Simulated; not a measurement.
# NaGe+ (triplet): correlated methods under varied settings at distance Ge1–Na2 = 5.963 Å

Aim: run NaGe+ (triplet) at one geometry under a spread of methods and options, and see what each costs and gives.

Computed with an electronic-structure code, Gaussian basis. Level: the settings change from run to run.

53 further runs of the same task are left out: 29 for a known fault of the program, 18 that didn't finish, 6 set aside as unsound or not needed.

## (1) The geometry

The geometry derives from a PBE0/def2-TZVP stationary point (not a proven minimum). One bond is set to the value named and the two fragments are kept rigid. No spin-orbit coupling is included. The filled d shell of Ge may be among the frozen orbitals whatever the setting's name suggests; the logs give the count.

2 atoms, charge 1, spin multiplicity 3.

Atoms are counted from 1 here; the program's logs count them from 0.

No contacts short enough for the rule that draws bonds.

## (2) BCCD on UHF/def2-SVP

The input, in.yaml:

```yaml
crystal:
  periodic: [false, false, false]
  atoms:
    - {symbol: Ge, position_ang: [0.000000, 0.000000, 0.000000]}
    - {symbol: Na, position_ang: [0.000000, 0.000000, 5.963000]}
basis:
  gaussian: {orbitals: def2-SVP}
total_charge: 1
magnetization: {spin_polarized: true, initial_magnetization: 2}
correlation: {method: bccd, electrons: outside_noble_gas}
```

Started as:

```console
$ dft run in.yaml --threads 1 --pin off --events-out ev --progress --plain --max-ram 2393MiB
```

Output, cut to the lines that bear on the results:

```text
Functional definition: HF
  name "HF"
  cite "Fock, Z. Phys. 61, 126 (1930) doi:10.1007/BF01340294"
  parent pbe
[...]
448 factors; integrals over basis functions are off by at most 1.7e-4 eV
[...]
mean field -60863.00737167 eV, -2236.6742664806 hartree, gradient 1.8e-6 eV, S^2 2.008934; 11 other end points of the search recorded, 0 dependent functions left out
determinant -60863.00737167 eV, -2236.6742664806 hartree, with singles and doubles -60864.56099734 eV, -2236.7313611712 hartree
determinant -60862.88080815 eV, -2236.6696153572 hartree, with singles and doubles -60864.43981849 eV, -2236.7269079303 hartree
determinant -60860.47054878 eV, -2236.5810399591 hartree, with singles and doubles -60861.78195101 eV, -2236.6292331022 hartree
determinant -60860.45655932 eV, -2236.5805258558 hartree, with singles and doubles -60861.77782766 eV, -2236.6290815718 hartree
determinant -60863.00737167 eV, -2236.6742664806 hartree, with singles and doubles -60864.55372165 eV, -2236.7310937944 hartree
determinant -60862.88080815 eV, -2236.6696153572 hartree, with singles and doubles -60864.43260454 eV, -2236.7266428226 hartree
19 core orbitals not correlated: weight in the atoms' cores, before any rotation towards them, 1.000 or more for the frozen orbitals, at most 0.000 for the correlated occupied ones
reference -60863.00737167 eV, -2236.6742664806 hartree; 3, 1 occupied and 25, 27 virtual orbitals, 448 factors
second order -1.11456801 eV of doubles, -0.00000000 eV of singles
cycle   1  -1.54558292 eV  change    7.7e-4 eV  update   8.5e-4
[...]
cycle   6  -1.54508740 eV  change    4.8e-8 eV  update   2.1e-6
Total energy: -60864.55245906 eV, -2236.7310473952 hartree
```

It took 4.4 s on 1 thread of Arm Neoverse V1, shared host.

From the report: ⟨S²⟩ of the determinant 2.009 (pure triplet: 2.00); correlation -1.5451 eV; largest double amplitude 0.09.

## (3) MP2 on UHF/pcseg-2

The input, in.yaml:

```yaml
crystal:
  periodic: [false, false, false]
  atoms:
    - {symbol: Ge, position_ang: [0.000000, 0.000000, 0.000000]}
    - {symbol: Na, position_ang: [0.000000, 0.000000, 5.963000]}
basis:
  gaussian: {orbitals: pcseg-2}
total_charge: 1
magnetization: {spin_polarized: true, initial_magnetization: 2}
hamiltonian: {pseudopotentials: {relativity: none}}
correlation: {method: mp2, electrons: outside_noble_gas}
```

Same command.

Output, cut to the lines that bear on the results:

```text
Functional definition: HF
  name "HF"
  cite "Fock, Z. Phys. 61, 126 (1930) doi:10.1007/BF01340294"
  parent pbe
[...]
462 factors; integrals over basis functions are off by at most 6.9e-4 eV
[...]
mean field -60871.91297349 eV, -2237.0015413112 hartree, gradient 2.1e-6 eV, S^2 2.010919; 9 other end points of the search recorded, 0 dependent functions left out
19 core orbitals not correlated: weight in the atoms' cores, before any rotation towards them, 1.000 or more for the frozen orbitals, at most 0.000 for the correlated occupied ones
reference -60871.91297349 eV, -2237.0015413112 hartree; 3, 1 occupied and 40, 42 virtual orbitals, 462 factors
second order -1.35100878 eV of doubles, -0.00000000 eV of singles
Total energy: -60873.26398227 eV, -2237.0511899680 hartree
```

Run time: 2.4 s. Hardware: 1 thread of Arm Neoverse V1, shared host.

From the report: ⟨S²⟩ of the determinant 2.011 (pure triplet: 2.00).

## (4) CCSD(T)/def2-TZVP

The input, in.yaml:

```yaml
crystal:
  periodic: [false, false, false]
  atoms:
    - {symbol: Ge, position_ang: [0.000000, 0.000000, 0.000000]}
    - {symbol: Na, position_ang: [0.000000, 0.000000, 5.963000]}
basis:
  gaussian: {orbitals: def2-TZVP}
total_charge: 1
magnetization: {spin_polarized: true, initial_magnetization: 2}
hamiltonian: {xc: {name: r2SCAN}}
correlation: {method: ccsd_t, electrons: outside_noble_gas}
scf: {lower_state_search: light}
output: {forces: true}
```

The command is unchanged.

Output, cut to the lines that bear on the results:

```text
Functional definition: r2SCAN
  name "r2SCAN"
  cite "Furness, Kaplan, Ning, Perdew & Sun, J. Phys. Chem. Lett. 11, 8208 (2020) doi:10.1021/acs.jpclett.0c02405"
  cite "Furness, Kaplan, Ning, Perdew & Sun, J. Phys. Chem. Lett. 11, 9248 (2020) doi:10.1021/acs.jpclett.0c03077"
  parent r2scan
[...]
606 factors; integrals over basis functions are off by at most 3.2e-4 eV
[...]
mean field -60925.27302930 eV, -2238.9624871935 hartree, gradient 6.3e-6 eV, S^2 2.005045; 11 other end points of the search recorded, 0 dependent functions left out
19 core orbitals not correlated: weight in the atoms' cores, before any rotation towards them, 0.999 or more for the frozen orbitals, at most 0.000 for the correlated occupied ones
reference -60871.30973279 eV, -2236.9793726245 hartree; 3, 1 occupied and 58, 60 virtual orbitals, 606 factors
second order -1.38138319 eV of doubles, -0.07947885 eV of singles
cycle   1  -1.73869786 eV  change   -2.8e-1 eV  update   5.1e-2
[...]
cycle  14  -1.85578415 eV  change   -1.6e-8 eV  update   2.8e-8
perturbative correction -0.05040436 eV, -0.0018523262 hartree
[...]
Total energy: -60873.21592131 eV, -2237.0494237605 hartree
Atom 0 at     0.000000     0.000000     0.000000 Å, force    -0.000000    -0.000000     0.058017 eV/Å
Atom 1 at     0.000000     0.000000     5.963000 Å, force     0.000000    -0.000000    -0.058017 eV/Å
Dipole moment:     0.000000    -0.000000     4.249816 e Å
```

Run time: 38 s. Hardware: 1 thread of Arm Neoverse V1, shared host; peak memory 0.33 GiB.

From the report: ⟨S²⟩ of the determinant 2.005 (pure triplet: 2.00); correlation -1.9062 eV; T1 0.032; largest double amplitude 0.09. The orbitals are Kohn-Sham ones, so correlation energy and T1 don't compare with those on Hartree-Fock orbitals.

## (5) CCSDT(Q)/B/cc-pVDZ

The input, in.yaml:

```yaml
crystal:
  periodic: [false, false, false]
  atoms:
    - {symbol: Ge, position_ang: [0.000000, 0.000000, 0.000000]}
    - {symbol: Na, position_ang: [0.000000, 0.000000, 5.963000]}
basis:
  gaussian: {orbitals: cc-pVDZ}
total_charge: 1
magnetization: {spin_polarized: true, initial_magnetization: 2}
hamiltonian: {xc: {name: r2SCAN}}
correlation: {method: ccsdt_q_b, electrons: outside_noble_gas}
accuracy: high
output: {forces: true}
```

The command is unchanged.

Output, cut to the lines that bear on the results:

```text
Functional definition: r2SCAN
  name "r2SCAN"
  cite "Furness, Kaplan, Ning, Perdew & Sun, J. Phys. Chem. Lett. 11, 8208 (2020) doi:10.1021/acs.jpclett.0c02405"
  cite "Furness, Kaplan, Ning, Perdew & Sun, J. Phys. Chem. Lett. 11, 9248 (2020) doi:10.1021/acs.jpclett.0c03077"
  parent r2scan
[...]
799 factors; integrals over basis functions are off by at most 4.4e-9 eV
[...]
mean field -60924.45487339 eV, -2238.9324205185 hartree, gradient 3.8e-8 eV, S^2 2.004317; 11 other end points of the search recorded, 0 dependent functions left out
19 core orbitals not correlated: weight in the atoms' cores, before any rotation towards them, 0.999 or more for the frozen orbitals, at most 0.000 for the correlated occupied ones
reference -60870.65372699 eV, -2236.9552648561 hartree; 3, 1 occupied and 23, 25 virtual orbitals, 799 factors
second order -1.11179275 eV of doubles, -0.05248254 eV of singles
cycle   1  -1.46616172 eV  change   -3.0e-1 eV  update   5.3e-2
[...]
cycle  26  -1.62369353 eV  change   4.3e-13 eV  update  3.0e-10
perturbative correction -0.00070350 eV, -0.0000258530 hartree
[...]
Total energy: -60872.27812402 eV, -2237.0149603456 hartree
Atom 0 at     0.000000     0.000000     0.000000 Å, force     0.000000    -0.000000     0.053894 eV/Å
Atom 1 at     0.000000     0.000000     5.963000 Å, force     0.000000    -0.000000    -0.053894 eV/Å
Dipole moment:    -0.000000     0.000000     4.285087 e Å
```

Run time: 85 s. Hardware: 1 thread of Arm Neoverse V1, shared host; peak memory 0.38 GiB.

From the report: ⟨S²⟩ of the determinant 2.004 (pure triplet: 2.00); correlation -1.6244 eV; T1 0.030; largest double amplitude 0.10. The orbitals are Kohn-Sham ones, so correlation energy and T1 don't compare with those on Hartree-Fock orbitals.

## (6) The runs in one table

```
                                  level         correlated  functions  energy (eV)   time
                   BCCD on UHF/def2-SVP  outside noble gas         47  -60864.5525  4.4 s
                     MP2 on UHF/pcseg-2  outside noble gas         62  -60873.2640  2.4 s
 CCSD(T)/def2-TZVP (on r2SCAN orbitals)  outside noble gas         80  -60873.2159   38 s
CCSDT(Q)/B/cc-pVDZ (on r2SCAN orbitals)  outside noble gas         45  -60872.2781   85 s
```

## (7) What came out

| quantity | value |
| --- | --- |
| runs | 4 |
| quickest | MP2 on UHF/pcseg-2, 2.4 s |
| slowest | CCSDT(Q)/B/cc-pVDZ (on r2SCAN orbitals), 85 s |

Total energies in different bases, with other cores or another treatment of relativity can't be set against each other. CCSDT(Q)/B/cc-pVDZ (on r2SCAN orbitals) took 35 times as long as MP2 on UHF/pcseg-2; the jobs differ in more than the method.
